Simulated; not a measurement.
# MnGe (P2_13): the volume at zero pressure, part 4 of 4

Aim: the volume at which the pressure of MnGe (P2_13) vanishes.

DFT r²SCAN, scalar-relativistic, plane waves, PAW.

## Step 5: Volume adjusted, run 4

The input, input.yaml:

```yaml
crystal:
  lattice:
    - [4.8014101093, 0.0, 0.0]
    - [0.0, 4.8014101093, 0.0]
    - [0.0, 0.0, 4.8014101093]
  atoms:
    - { symbol: Mn, position: [0.6381436353, 0.1381436353, 0.3618563647], spin: 3.04 }
    - { symbol: Mn, position: [0.1381436353, 0.3618563647, 0.6381436353], spin: 3.04 }
    - { symbol: Mn, position: [0.3618563647, 0.6381436353, 0.1381436353], spin: 3.04 }
    - { symbol: Mn, position: [0.8618563647, 0.8618563647, 0.8618563647], spin: 3.04 }
    - { symbol: Ge, position: [0.3426731167, 0.8426731167, 0.6573268833] }
    - { symbol: Ge, position: [0.8426731167, 0.6573268833, 0.3426731167] }
    - { symbol: Ge, position: [0.6573268833, 0.3426731167, 0.8426731167] }
    - { symbol: Ge, position: [0.1573268833, 0.1573268833, 0.1573268833] }
basis:
  ecutwfc: 500
  ecutrho_ratio: 4
kpoints:
  mp_grid: { grid: [8, 8, 8] }
hamiltonian:
  xc: r2scan
scf:
  occupations: { method: gaussian, width: 0.05 }
output:
  forces: true
  stress: true
  eigenvalues: true
  populations: true
magnetization:
  spin_polarized: true
relax:
  f_tol: 0.01
  max_steps: 40
```

Started as:

```
> dft run input.yaml --threads 4 --pin off --max-ram 10240MiB --backend cpu --events-out ev --progress --plain --runs-dir out
```

Standard output:

```text
Warning: output.stress: scf.convergence.dr2_threshold = 1e-7 eV (the SCF's general default) is looser than the 8e-10 eV advised for a printed stress (1e-10 eV for each atom of the cell: 8). What an SCF threshold leaves in a stress goes as its square root, and in the free energy as the threshold itself, and one threshold admits the most on a small cell: of the crystals measured, under no hybrid functional and no lock of the moments, on runs that ended without the residual-converged pass, on stresses that held no estimate of that error, the worst erred by over 100 MPa in a component at 1e-7 eV an atom and by under 5 at 1e-10. Every solve of this run answers to scf.convergence.dr2_threshold, and the tensor of one is reported: a single SCF on the reported geometry and on this run's grids (its basis.xc_grid and basis.ecutrho_ratio typed), with scf.convergence.dr2_threshold at 8e-10 eV or tighter, prints it and tightens no other solve. Else set scf.convergence.dr2_threshold to 8e-10 eV or tighter. The threshold is an SCF's pass mark: one that does not reach it within its budget of iterations ends unconverged, or closes short of it on a stop that the run arms, and scf.convergence.dr2_threshold's page says what that costs each kind of run
Warning: RAYON_NUM_THREADS=4 ignored (pool sized by the plan → 4); use --threads N
Engine: dft, aarch64-unknown-linux-gnu
Pseudopotentials: kind: paw
Pseudopotential: Mn, paw, valence charge 15, recommended cutoff 500 eV (meta_gga), Mn.paw
Pseudopotential: Ge, paw, valence charge 14, recommended cutoff 500 eV (meta_gga), Ge.paw
Functional definition: r2SCAN
  parameter k0 = 0.174
  parameter k1 = 0.065
  parameter a1 = 4.9479
  exchange = r2scan_x(k0 = k0, k1 = k1, a1 = a1)
  correlation = r2scan_c
Crystal: 8 atoms, lattice volume = 110.689 Å³
Basis set: ecut = 500 eV, 2801 PW (Γ), exchange–correlation on 144×144×144 points (64 copies of the dense FFT grid, shifted against one another)
Bands: 77, of which v1, the nominal top of the filled ones, is band 58 counted from 1 (57 counted from 0)
Symmetry: 12 space group operations
Space group: P213 (ITA 198), of the structure as read, at distance tolerance 4.8e-5 Å
Magnetic group: BNS 198.9 (UNI 1511), of the structure as read, at distance tolerance 4.8e-5 Å
k-points: 45 of 512 (time reversal used)
Non-local potential: Mn, projectors of the file, l = 0: 3, l = 1: 2, l = 2: 3, l = 3: 1
Non-local potential: Ge, projectors of the file, l = 0: 2, l = 1: 2, l = 2: 3, l = 3: 1
PAW form: soft (Blöchl's): semilocal exchange-correlation on the pseudo side does not see the compensation charge
PAW frozen core: Mn, regenerated for the run's functional (the file was generated under x = pbe(κ = 0.804, μ = 0.2195149727645171), c = pbe(β = 0.06672455060314922))
PAW frozen core: Ge, regenerated for the run's functional (the file was generated under x = pbe(κ = 0.804, μ = 0.2195149727645171), c = pbe(β = 0.06672455060314922))
PAW one-centre angular grid: Mn, 590 points (default); XC on 160 Gauss nodes
PAW one-centre angular grid: Ge, 590 points (default); XC on 160 Gauss nodes
Initial density: superposition of atomic densities (chi_scale 0.1, normalization cell)
Starting moments: Σ|m| = 12.16 μB on 4 of 8 sites
Initial wavefunctions: pseudopotential atomic-orbital guess
Functional: x = r2scan, c = r2scan; τ floored in thin density (d = 2e-4 eV/Å³)
iter 1 solved again at ethr=1.75e-3 eV; its pass at ethr=3.10e-3 eV (dr2=2.03e0 eV) is discarded
SCF iter   1: F=—  HF=-32825.460669 eV  |F-HF|=—  |Δ(HF+E_count)|=         —  Δρ=3.20e-2 (↑2.60e-2 ↓3.20e-2)  dr2=2.52e0  dr2_τ=2.08e-2  dr2_m=1.15e-1  M=10.245 μB ∫|m|=12.123 μB  β_m=1.00  ethr=1.75e-3  ⟨swp⟩=3.0  Hψ=32807  notcnv=0
Mixer restart at iter 1: flushing history
preconditioner: auto → Kerker (q_TF=auto, 2.750 Å⁻¹)  [metal: Δε(μ)=0.035 eV  Ē_g=18.092 eV  σ=0.050 eV  W_gap=0.36  n_scr=32 (ndim 8)  ℏωp=32.3 eV  f_vac=0.000  D(μ)=4.25/eV (n_scr^D=32)]
spin=Collinear: Kerker preconditioning applied to the charge; magnetization (m = ρ↑ − ρ↓) channel mixes plain (no charge-response kernel on spin).
SCF iter   2: F=—  HF=-32825.165637 eV  |F-HF|=—  |Δ(HF+E_count)|=   2.95e-1  Δρ=1.78e-2 (↑1.78e-2 ↓1.47e-2)  dr2=6.00e-1  dr2_τ=5.35e-3  dr2_m=1.06e-1  M=10.107 μB ∫|m|=12.776 μB  β_m=1.00  ethr=1.75e-3  ⟨swp⟩=3.2  Hψ=11469  notcnv=0  defer=641  κ⁻¹=1.0e0(r=1)
SCF iter   3: F=—  HF=-32826.103876 eV  |F-HF|=—  |Δ(HF+E_count)|=   9.38e-1  Δρ=1.38e-2 (↑1.38e-2 ↓1.11e-2)  dr2=6.75e-1  dr2_τ=1.88e-3  dr2_m=9.53e-3  M=10.087 μB ∫|m|=12.907 μB  β_m=1.00  ethr=5.17e-4  ⟨swp⟩=2.0  Hψ=8973  notcnv=0  defer=713  κ⁻¹=3.4e-2(r=2)
SCF iter   4: F=—  HF=-32826.976639 eV  |F-HF|=—  |Δ(HF+E_count)|=   8.73e-1  Δρ=1.17e-2 (↑1.17e-2 ↓9.20e-3)  dr2=5.72e-1  dr2_τ=9.47e-4  dr2_m=6.54e-3  M=10.084 μB ∫|m|=12.915 μB  β_m=1.00  ethr=5.17e-4  ⟨swp⟩=2.0  Hψ=7938  notcnv=0  defer=713  κ⁻¹=3.8e-3(r=3)
SCF iter   5: F=—  HF=-32828.015893 eV  |F-HF|=—  |Δ(HF+E_count)|=    1.04e0  Δρ=4.81e-3 (↑4.62e-3 ↓4.81e-3)  dr2=1.19e-1  dr2_τ=1.32e-3  dr2_m=1.93e-3  M=10.047 μB ∫|m|=12.884 μB  β_m=1.00  ethr=4.93e-4  ⟨swp⟩=3.0  Hψ=13989  notcnv=0  defer=713  κ⁻¹=2.5e-4(r=4)
SCF iter   6: F=—  HF=-32828.039431 eV  |F-HF|=—  |Δ(HF+E_count)|=         —  Δρ=3.44e-3 (↑3.44e-3 ↓2.11e-3)  dr2=1.91e-2  dr2_τ=2.58e-4  dr2_m=1.05e-3  M=9.998 μB ∫|m|=12.906 μB  β_m=1.00  ethr=1.03e-4  ⟨swp⟩=2.3  Hψ=14110  notcnv=0  defer=709
Mixer restart at iter 6: flushing history
SCF iter   7: F=—  HF=-32828.059461 eV  |F-HF|=—  |Δ(HF+E_count)|=   2.00e-2  Δρ=2.36e-3 (↑2.33e-3 ↓2.36e-3)  dr2=1.58e-2  dr2_τ=2.17e-4  dr2_m=1.40e-5  M=10.015 μB ∫|m|=12.892 μB  β_m=1.00  ethr=1.64e-5  ⟨swp⟩=1.9  Hψ=7772  notcnv=0  defer=709  κ⁻¹=1.0e0(r=1)
[... 9 lines left out ...]
SCF 1 converged in 16 iterations: F = -32828.088326 eV  dr2 = 2.21e-7
relax step   1: F+E_penalty+E_count = -32828.08832640 eV  Δ(F+E_penalty+E_count) = +0.000e0 eV  max|allowed force component| = 1.522e-2 eV/Å  Δτ_max = 0.0000 Å  (16 SCF iters, dr2 threshold 2.50e-6 eV, accepted)
Initial density: handed on by an earlier stage of this run
Starting moments: Σ|m| = 12.16 μB on 4 of 8 sites; this step starts from the density that it was given
Initial wavefunctions: those handed on with the density
[... 1 line left out ...]
SCF iter   1: F=—  HF=-32828.088238 eV  |F-HF|=—  |Δ(HF+E_count)|=         —  Δρ=1.48e-4 (↑1.48e-4 ↓1.17e-4)  dr2=2.86e-5  dr2_τ=8.75e-5  dr2_m=9.43e-6  M=10.058 μB ∫|m|=12.947 μB  β_m=1.00  ethr=2.64e-8  ⟨swp⟩=2.0  Hψ=20139  notcnv=0  defer=671
preconditioner: auto → Kerker (q_TF=auto, 2.427 Å⁻¹)  [metal: Δε(μ)=0.006 eV  Ē_g=18.360 eV  σ=0.050 eV  W_gap=0.06  n_scr=26 (ndim 8)  ℏωp=32.3 eV  f_vac=0.000  D(μ)=3.39/eV (n_scr^D=26)]
spin=Collinear: Kerker preconditioning applied to the charge; magnetization (m = ρ↑ − ρ↓) channel mixes plain (no charge-response kernel on spin).
SCF iter   2: F=—  HF=-32828.088479 eV  |F-HF|=—  |Δ(HF+E_count)|=   2.41e-4  Δρ=6.21e-5 (↑5.95e-5 ↓6.21e-5)  dr2=8.39e-6  dr2_τ=1.55e-7  dr2_m=2.35e-7  M=10.059 μB ∫|m|=12.948 μB  β_m=1.00  ethr=2.47e-8  ⟨swp⟩=2.0  Hψ=12160  notcnv=0  defer=658  κ⁻¹=1.0e0(r=1)
SCF iter   3: F=—  HF=-32828.088481 eV  |F-HF|=—  |Δ(HF+E_count)|=   2.43e-6  Δρ=4.18e-5 (↑4.12e-5 ↓4.18e-5)  dr2=4.61e-6  dr2_τ=2.16e-8  dr2_m=1.21e-8  M=10.059 μB ∫|m|=12.948 μB  β_m=1.00  ethr=7.23e-9  ⟨swp⟩=1.1  Hψ=6995  notcnv=0  defer=657  κ⁻¹=1.0e-2(r=2)
SCF iter   4: F=—  HF=-32828.088484 eV  |F-HF|=—  |Δ(HF+E_count)|=   2.34e-6  Δρ=1.90e-5 (↑1.65e-5 ↓1.90e-5)  dr2=1.20e-6  dr2_τ=6.55e-9  dr2_m=2.47e-8  M=10.059 μB ∫|m|=12.948 μB  β_m=1.00  ethr=3.97e-9  ⟨swp⟩=2.0  Hψ=8726  notcnv=0  defer=657  κ⁻¹=1.4e-3(r=3)
SCF iter   5: F=—  HF=-32828.088485 eV  |F-HF|=—  |Δ(HF+E_count)|=   8.42e-7  Δρ=1.07e-5 (↑8.40e-6 ↓1.07e-5)  dr2=3.99e-7  dr2_τ=2.23e-9  dr2_m=4.71e-9  M=10.059 μB ∫|m|=12.947 μB  β_m=1.00  ethr=1.04e-9  ⟨swp⟩=2.0  Hψ=8841  notcnv=0  defer=657  κ⁻¹=4.9e-4(r=4)
SCF iter   6: F=—  HF=-32828.088485 eV  |F-HF|=—  |Δ(HF+E_count)|=   1.79e-7  Δρ=4.77e-6 (↑4.45e-6 ↓4.77e-6)  dr2=9.56e-8  dr2_τ=5.42e-10  dr2_m=2.14e-9  M=10.058 μB ∫|m|=12.947 μB  β_m=1.00  ethr=3.44e-10  ⟨swp⟩=2.0  Hψ=8918  notcnv=0  defer=659  κ⁻¹=6.0e-5(r=5)
SCF iter   7: F=-32828.088485 eV  HF=-32828.088485 eV  |F-HF|=2.41e-9  |Δ(HF+E_count)|=   3.62e-8  Δρ=2.89e-6 (↑2.75e-6 ↓2.89e-6)  dr2=3.01e-8  dr2_τ=2.98e-10  dr2_m=9.49e-10  M=10.058 μB ∫|m|=12.947 μB  ethr=8.24e-11  ⟨swp⟩=6.3  Hψ=23099  notcnv=0
SCF 2 converged in 7 iterations: F = -32828.088485 eV  dr2 = 3.01e-8
relax step   2: F+E_penalty+E_count = -32828.08848473 eV  Δ(F+E_penalty+E_count) = -1.583e-4 eV  max|allowed force component| = 5.822e-3 eV/Å  Δτ_max = 0.0015 Å  (7 SCF iters, accepted)
iter 1 solved again at ethr=2.17e-11 eV; its pass at ethr=3.10e-3 eV (dr2=2.52e-8 eV) is discarded
SCF iter   1: F=—  HF=-32828.088485 eV  |F-HF|=—  |Δ(HF+E_count)|=         —  Δρ=2.84e-6 (↑2.84e-6 ↓2.78e-6)  dr2=2.56e-8  dr2_τ=2.94e-10  dr2_m=1.53e-10  M=10.058 μB ∫|m|=12.947 μB  β_m=1.00  ethr=2.17e-11  ⟨swp⟩=1.0  Hψ=19439  notcnv=0
preconditioner: auto → Kerker (q_TF=auto, 2.427 Å⁻¹)  [metal: Δε(μ)=0.006 eV  Ē_g=18.359 eV  σ=0.050 eV  W_gap=0.07  n_scr=26 (ndim 8)  ℏωp=32.3 eV  f_vac=0.000  D(μ)=3.39/eV (n_scr^D=26)]
spin=Collinear: Kerker preconditioning applied to the charge; magnetization (m = ρ↑ − ρ↓) channel mixes plain (no charge-response kernel on spin).
SCF iter   2: F=-32828.088485 eV  HF=-32828.088485 eV  |F-HF|=1.14e-9  |Δ(HF+E_count)|=  7.35e-10  Δρ=2.18e-6 (↑2.06e-6 ↓2.18e-6)  dr2=1.74e-8  dr2_τ=1.80e-10  dr2_m=5.80e-10  M=10.058 μB ∫|m|=12.947 μB  ethr=2.17e-11  ⟨swp⟩=2.0  Hψ=19420  notcnv=0
SCF 3 converged in 2 iterations: F = -32828.088485 eV  dr2 = 1.74e-8
an SCF from ferrimagnetic starting moments (3.04, 3.04, -3.04, 3.04, 0.00, 0.00, 0.00, 0.00 Bohr magnetons, atom by atom) was not made, so that it is not known whether that order lies lower: the deck asks for what bars it, or types moments that do (magnetization.spin_polarized, in the input reference, names some of the keys), or the run goes by scf.lower_state_search: light, the default, which as a rule tries one only behind a close that has lost an order of both signs, or on which an open d or half-filled 4f shell of a PAW file has lost a moment that was set nearer to Hund's than to what is left; or, under a Hubbard U, one that names an f shell that the input leaves bare beside given moments, or a larger moment for a shell of low spin that is given one. standard, with a start from the atoms, tries one behind each close (in a relaxation, ahead of its steps or at their end). To set out from that order, type those moments (crystal.atoms[].spin; where shells were raised to Hund's moment, beside crystal.symmetry.detect: false) under scf.lower_state_search: light. The bands of the close that named these starting moments, or of the one ahead of a search that led to it (under cold or Methfessel-Paxton smearing those of the Gaussian ahead of it) read a cost of +326.75 meV for the turn to them, carried on from a small turn (+326.75 by the pairs of d shells alone)
SCF converged after 2 iterations
Stability not checked: this state was not tested for a lower state beside it, because the mixer in use, unlike msr1, does not test its closes by its own steps (another_mixer; see scf.mixing.algorithm and scf.lower_state_search)
Magnetization: 10.0584 μB (63.0292 up, 52.9708 down)
Absolute magnetization: 12.9493 μB (∫|ρ↑−ρ↓|, with the PAW one-centre terms)
Spin contamination: 0.8004 ħ² per cell (⟨S²⟩ above its minimum at these occupations)
Per-site moments (μB) at R_I (Å): [(2.794539207314543, 1.0137195539539308), (2.7945392073145428, 1.0137195539539308), (2.7945392073145423, 1.0137195539539308), (2.794539207314541, 1.013719553953931), (-0.17188002044500694, 1.0137195539539308), (-0.17188002044500736, 1.0137195539539308), (-0.1718800204450071, 1.0137195539539308), (-0.17188002044500733, 1.013719553953931)]
Free energy (F): -32828.088485 eV
Harris-Foulkes:  -32828.088485 eV  (|F-HF|=1.14e-9)
Internal energy: -32828.084248 eV  (E = F + TS)
E sigma→0 (E₀):  -32828.086367 eV
Entropy (-TS):   -0.004236 eV (-0.530 meV/atom)
Fermi energy:    15.764304 eV
--- Per-component energies (eV) ---
  E_band       = -1206.548247
  E_kinetic    = 1676.168823
  E_local      = -15011.839758  (includes V_loc(G=0)·N_el)
  E_nonlocal   = 2664.400619
  E_hartree    = 6453.824291
  E_xc         = -719.581490
  E_vxc        = -924.529555  (∫ρ·V_xc dr)
  E_paw        = -13388.245533  (= ΣΔE_a)
  E_vpaw       = -2578.320239  (= ΣTr[D̂ρ^β])
  E_aug_tail   = 0.000053  (compensation charges beyond the density's cutoff)
  E_vtau       = 59.923881  (kinetic-family band-sum trace: ∫τ·v_τ [+ j·A + Jᵃ·Aᵃ] dr)
  E_ewald      = -14497.336018
  E_core_change = -5.475236  (= ΣΔE_core)
  E_smearing   = -0.004236  (= −TS)
  E_closure    = -0.000000  (closes the sum)
  Σ components = -32828.088485   (vs F -32828.088485, Δ=0.00e0)
--- Forces (eV/Å), atoms counted from 1 ---
  atom   1  Mn    -0.00314277    -0.00314277     0.00314277
  atom   2  Mn    -0.00314277     0.00314277    -0.00314277
  atom   3  Mn     0.00314277    -0.00314277    -0.00314277
  atom   4  Mn     0.00314277     0.00314277     0.00314277
  atom   5  Ge    -0.00582721    -0.00582721     0.00582721
  atom   6  Ge    -0.00582721     0.00582721    -0.00582721
  atom   7  Ge     0.00582721    -0.00582721    -0.00582721
  atom   8  Ge     0.00582721     0.00582721     0.00582721
  max |Σ_I F_I| component: 5.03e-17 eV/Å
--- Stress (GPa, compression-positive) ---
       -0.133904      -0.000000       0.000000
       -0.000000      -0.133904       0.000000
        0.000000       0.000000      -0.133904
  P = ⅓ Tr σ = -0.1339 GPa (-1.339 kbar)
--- Band table (eV; the first three rows and the last of 90) ---
  k-point 0 ↑: bands = ["-68.2825", "-68.2714", "-68.2714", "-68.2714", "-35.8405", "-35.8405", "-35.8405", "-35.7995", "-35.7688", "-35.7688", "-35.7688", "-35.7325", "-35.7325", "-35.7177", "-35.7177", "-35.7177", "-9.5084", "-9.5084", "-9.5084", "-9.4825", "-9.4825", "-9.4825", "-9.4649", "-9.4649", "-9.4649", "-9.4483", "-9.4483", "-9.4449", "-9.4255", "-9.4255", "-9.4255", "-9.4115", "-9.4115", "-9.4023", "-9.4023", "-9.4023", "2.4404", "7.1004", "7.1004", "7.1004", "10.6399", "10.6399", "10.6399", "11.7490", "11.7490", "11.7490", "12.0173", "12.3774", "12.3774", "12.4957", "12.4957", "12.4957", "13.1782", "13.1782", "13.1782", "14.0859", "14.0859", "14.1940", "14.1940", "14.1940", "14.7686", "14.7686", "14.7686", "17.0108", "17.0108", "17.0108", "18.1852", "18.1852", "18.8715", "18.8715", "18.8715", "20.3435", "21.9319", "21.9319", "21.9319", "23.5941", "24.3512"]
  k-point 1 ↑: bands = ["-68.2822", "-68.2727", "-68.2713", "-68.2705", "-35.8443", "-35.8410", "-35.8353", "-35.8006", "-35.7747", "-35.7703", "-35.7615", "-35.7322", "-35.7310", "-35.7191", "-35.7188", "-35.7168", "-9.5100", "-9.5079", "-9.5078", "-9.4834", "-9.4812", "-9.4797", "-9.4672", "-9.4666", "-9.4603", "-9.4508", "-9.4488", "-9.4421", "-9.4308", "-9.4274", "-9.4228", "-9.4150", "-9.4123", "-9.4077", "-9.3983", "-9.3960", "2.5440", "6.4526", "7.1608", "7.5802", "10.2340", "10.7042", "11.0672", "11.2972", "11.5583", "12.0493", "12.2226", "12.3916", "12.4203", "12.4918", "12.5029", "12.5274", "13.0657", "13.1818", "13.2943", "13.9859", "14.0500", "14.0683", "14.1135", "14.3909", "14.6590", "14.7351", "15.1667", "16.5074", "16.7989", "17.2291", "17.6119", "18.3507", "19.0176", "19.0890", "19.1083", "20.8361", "21.1920", "22.3044", "22.9430", "22.9760", "23.5591"]
  k-point 2 ↑: bands = ["-68.2813", "-68.2743", "-68.2710", "-68.2701", "-35.8464", "-35.8425", "-35.8290", "-35.8039", "-35.7785", "-35.7736", "-35.7532", "-35.7314", "-35.7276", "-35.7218", "-35.7210", "-35.7169", "-9.5112", "-9.5068", "-9.5065", "-9.4874", "-9.4784", "-9.4760", "-9.4697", "-9.4621", "-9.4575", "-9.4544", "-9.4501", "-9.4370", "-9.4364", "-9.4314", "-9.4220", "-9.4204", "-9.4149", "-9.4123", "-9.3920", "-9.3901", "2.8513", "5.6568", "7.3335", "7.9036", "9.9940", "10.8158", "10.9601", "11.2584", "11.4429", "11.9643", "12.4270", "12.4687", "12.4796", "12.5447", "12.5853", "12.6311", "13.0186", "13.1759", "13.3588", "13.7580", "13.8766", "13.9942", "14.1544", "14.3279", "14.6183", "14.6424", "15.9628", "16.1460", "16.4658", "16.8713", "17.1157", "18.6530", "19.3120", "19.3197", "19.7275", "20.9308", "20.9793", "22.4044", "22.9262", "22.9592", "23.1357"]
  k-point 44 ↓: bands = ["-64.2268", "-64.2268", "-64.2268", "-64.2268", "-31.8112", "-31.8112", "-31.8112", "-31.8112", "-31.7407", "-31.7407", "-31.7407", "-31.7407", "-31.6851", "-31.6851", "-31.6851", "-31.6851", "-9.5379", "-9.5379", "-9.5379", "-9.5379", "-9.5347", "-9.5347", "-9.5347", "-9.5347", "-9.4849", "-9.4849", "-9.4849", "-9.4849", "-9.4718", "-9.4718", "-9.4718", "-9.4718", "-9.4474", "-9.4474", "-9.4474", "-9.4474", "5.6452", "5.6452", "5.6452", "5.6452", "9.3194", "9.3194", "9.3194", "9.3194", "14.7654", "14.7654", "14.7654", "14.7654", "14.8131", "14.8131", "14.8131", "14.8131", "16.9369", "16.9369", "16.9369", "16.9369", "17.2399", "17.2399", "17.2399", "17.2399", "18.0231", "18.0231", "18.0231", "18.0231", "20.1010", "20.1010", "20.1010", "20.1010", "21.5971", "21.5971", "21.5971", "21.5971", "24.4005", "24.4005", "24.4005", "24.4005", "26.1094"]
--- Relaxed structure (2 steps of the walk, 2 accepted, 0 SCFs on fresh bases) ---
  F+E_penalty+E_count = -32828.08848473 eV   max|allowed force component| = 5.822e-3 eV/Å
  atoms:
    - { symbol: Mn, position: [0.6380005207989582, 0.13800052079895833, 0.36199947920104175] }
    - { symbol: Mn, position: [0.13800052079895833, 0.36199947920104175, 0.6380005207989582] }
    - { symbol: Mn, position: [0.36199947920104175, 0.6380005207989582, 0.13800052079895833] }
    - { symbol: Mn, position: [0.8619994792010417, 0.8619994792010417, 0.8619994792010417] }
    - { symbol: Ge, position: [0.34249578792288254, 0.8424957879228825, 0.6575042120771175] }
    - { symbol: Ge, position: [0.8424957879228825, 0.6575042120771175, 0.34249578792288254] }
    - { symbol: Ge, position: [0.6575042120771175, 0.34249578792288254, 0.8424957879228825] }
    - { symbol: Ge, position: [0.15750421207711746, 0.15750421207711746, 0.15750421207711746] }
--- Löwdin populations: 8 sites ---
  site symbol       q [e]    m [muB]
     0     Mn     14.4085     2.9592
     1     Mn     14.4085     2.9592
     2     Mn     14.4085     2.9592
     3     Mn     14.4085     2.9592
     4     Ge     14.4130    -0.3985
     5     Ge     14.4130    -0.3985
     6     Ge     14.4130    -0.3985
     7     Ge     14.4130    -0.3985
  spilling = 0.006156 (of n_electrons = 116.000000)
```

Run time: 2.8 min. Hardware: 4 threads of Arm Neoverse V1, shared host; peak memory 1.4 GiB.

How the relaxation went:

| step | energy from step 1 (meV/atom) | largest force component (eV/Å) |
| --- | --- | --- |
| 1 | 0.0 | 0.015 |
| 2 | 0.0 | 0.006 |

Step 1 is the start. The run keeps the 12 symmetry operations that it found, so it can't reach a distortion that breaks them.

This gives: volume 13.836 Å³/atom, pressure -0.13 GPa, metallic, moments in the atoms' spheres Mn 2.79; Ge -0.17 μB.

## Step 6: The runs together

| run | functional | volume (Å³/atom) | pressure (GPa) | energy from the first of its functional (meV/atom) | k mesh |
| --- | --- | --- | --- | --- | --- |
| 1 | PBE | 13.441 | 0.01 | 0.0 | 4×4×4 |
| 2 | r2SCAN | 13.441 | 2.82 | 0.0 | 8×8×8 |
| 3 | r2SCAN | 13.694 | 0.96 | -3.0 | 8×8×8 |
| 4 | r2SCAN | 13.836 | -0.13 | -3.4 | 8×8×8 |

The functional changes along the chain: a cheaper one finds the volume first.

## Step 7: Results

The summary covers parts 1 to 4. Changes of volume or cell count from the first structure of part 1.

| quantity | value |
| --- | --- |
| volume | 13.836 Å³/atom |
| pressure | -0.13 GPa |
| conventional cell | a = 4.801 Å, b = 4.801 Å, c = 4.801 Å, α = 90.00°, β = 90.00°, γ = 90.00° |
| gap on the mesh | none (metal) |
| moments in the spheres | Mn 2.79; Ge -0.17 μB |

The volume went from 13.19 to 13.84 Å³/atom (+4.9 %), where 0.13 GPa is left. Only the order of the starting moments is followed; others weren't tried in this session.
